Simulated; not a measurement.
# Relaxation of LaCuSeO

Aim: in LaCuSeO, a database structure at a slightly changed volume, relax cell and atoms, then read levels, charges and fields where it ends.

All numbers below are computed with an electronic-structure code (DFT, r2SCAN, with U_eff = 3.94 eV on Cu d, collinear spin, plane waves, PAW).

## 1. The system as given

Symmetry: P4/nmm, No. 129, tetragonal system. The conventional cell has a = 4.063 Å, b = 4.063 Å, c = 8.789 Å, α = 90.00°, β = 90.00°, γ = 90.00°. Cu (site symmetry -4m2) has 4 Se at 2.52 Å and 4 Cu at 2.87 Å as nearest neighbours. La (site symmetry 4mm) has 4 O at 2.37 Å as nearest neighbours. Se (site symmetry 4mm) is surrounded by 4 Cu at 2.52 Å. O (site symmetry -4m2) has 4 La at 2.37 Å as nearest neighbours.

Coordinates:

```cif
data_structure
_symmetry_space_group_name_H-M 'P 1'
_symmetry_Int_Tables_number 1
_cell_length_a 4.0632
_cell_length_b 4.0632
_cell_length_c 8.7890
_cell_angle_alpha 90.000
_cell_angle_beta 90.000
_cell_angle_gamma 90.000
_cell_volume 145.10
loop_
_atom_site_label
_atom_site_type_symbol
_atom_site_fract_x
_atom_site_fract_y
_atom_site_fract_z
_atom_site_occupancy
Cu1 Cu 0.25000 0.75000 0.50000 1
Cu2 Cu 0.75000 0.25000 0.50000 1
La1 La 0.25000 0.25000 0.13980 1
La2 La 0.75000 0.75000 0.86020 1
Se1 Se 0.25000 0.25000 0.66980 1
Se2 Se 0.75000 0.75000 0.33020 1
O1 O 0.25000 0.75000 0.00000 1
O2 O 0.75000 0.25000 0.00000 1
```

The first density is read from a saved solution for the starting cell.

## 2. The walk to rest

input.yaml reads:

```yaml
crystal:
  lattice:
    - [4.06320821, 0.0, 0.0]
    - [0.0, 4.06320821, 0.0]
    - [0.0, 0.0, 8.7890385]
  atoms:
    - { symbol: Cu, position: [0.25, 0.75, 0.5] }
    - { symbol: Cu, position: [0.75, 0.25, 0.5] }
    - { symbol: La, position: [0.25, 0.25, 0.1398] }
    - { symbol: La, position: [0.75, 0.75, 0.8602] }
    - { symbol: Se, position: [0.25, 0.25, 0.6698] }
    - { symbol: Se, position: [0.75, 0.75, 0.3302] }
    - { symbol: O, position: [0.25, 0.75, 0.0] }
    - { symbol: O, position: [0.75, 0.25, 0.0] }
kpoints:
  mp_grid: { grid: [6, 6, 3], shift: [0, 0, 0] }
magnetization:
  spin_polarized: true
scf:
  occupations: { method: cold, width: 0.0365 }
  lower_state_search: "off"
hamiltonian:
  pseudopotentials: { kind: paw }
  xc: r2scan
  hubbard:
    projectors: all-electron-ortho-atomic
    sites: [{ species: Cu, l: d, u_eff: 3.94 }]
basis:
  ecutwfc: 500
  fft_grid_basis: typed
relax:
  max_steps: 40
  cell: { p_target: 0.0 }
  f_tol: 0.03
output:
  forces: true
  stress: true
  eigenvalues: true
  bader: true
  populations: true
  elf: true
  write_potential: true
  volumetric_format: npy
  dos:
    e_range: [-12, 8]
    de: 0.05
    projected: { site_lists: { Cu: [Cu], La: [La], O: [O], Se: [Se] } }
checkpoint:
  read: saved_state
```

On the command line:

```bash
dft run input.yaml --threads 2 --pin off --max-ram 4096MiB --backend cpu --events-out ev --progress --plain --runs-dir out
```

Q: Predict the outcome of this session. Wanted: moves; energy gained; largest move; cell; volume; pressure at the end; gap; Bader charges; moments.

The runs gave:

| quantity | value |
| --- | --- |
| moves | 4 |
| energy gained | 0.7 meV/atom |
| largest move | 0.01 Å (Se) |
| space group (0.01 Å), before / after | P4/nmm / P4/nmm |
| cell | a = 4.059 Å, b = 4.059 Å, c = 8.895 Å, α = 90.00°, β = 90.00°, γ = 90.00° |
| volume | 18.32 Å³/atom (+1.0 %) |
| pressure at the end | 0.00 GPa |
| gap (mesh) | 2.30 eV, direct |
| Bader charges | Cu +0.33, La +2.05, Se -1.03, O -1.34 e |
| moments | none |

The volume grew by 1.0 %, and the largest move of an atom is 0.01 Å apart from the change of the cell. The run held to 16 symmetry operations, so a lower structure without them is not ruled out. The levels show a gap of 2.30 eV, direct at the points sampled; within 0.7 eV of the edges the states project mainly on Se p (61 %) and Cu d (28 %) below and La d (37 %) and La f (27 %) above. The state carries no moments. La loses most charge (+2.05 e on average) and O gains most (-1.34 e).

Against the measured gap of LaCuSeO, 2.82 eV (quoted in “Optimizing accuracy and efficacy in data-driven materials discovery for the solar production of hydrogen”, 2021, arxiv:2102.01154), the calculated 2.30 eV is off by -18.5 %. The calculation is for zero temperature, without spin-orbit coupling, at a pressure of 0.0 GPa, and reads a Kohn-Sham gap on the points sampled.

Keep in mind: an input typed no starting moments.

**Sources of the measured values.**

From “Optimizing accuracy and efficacy in data-driven materials discovery for the solar production of hydrogen”, 2021, arxiv:2102.01154, for a bulk crystal of LaCuSeO: band gap 2.82 eV.

Timing: the run behind this (8 atoms in its input) took 2.7 min of wall time on 2 threads of Arm Neoverse V1, with a peak memory of 1.2 GiB. The host was shared, so the time is rough. The program was a development build.
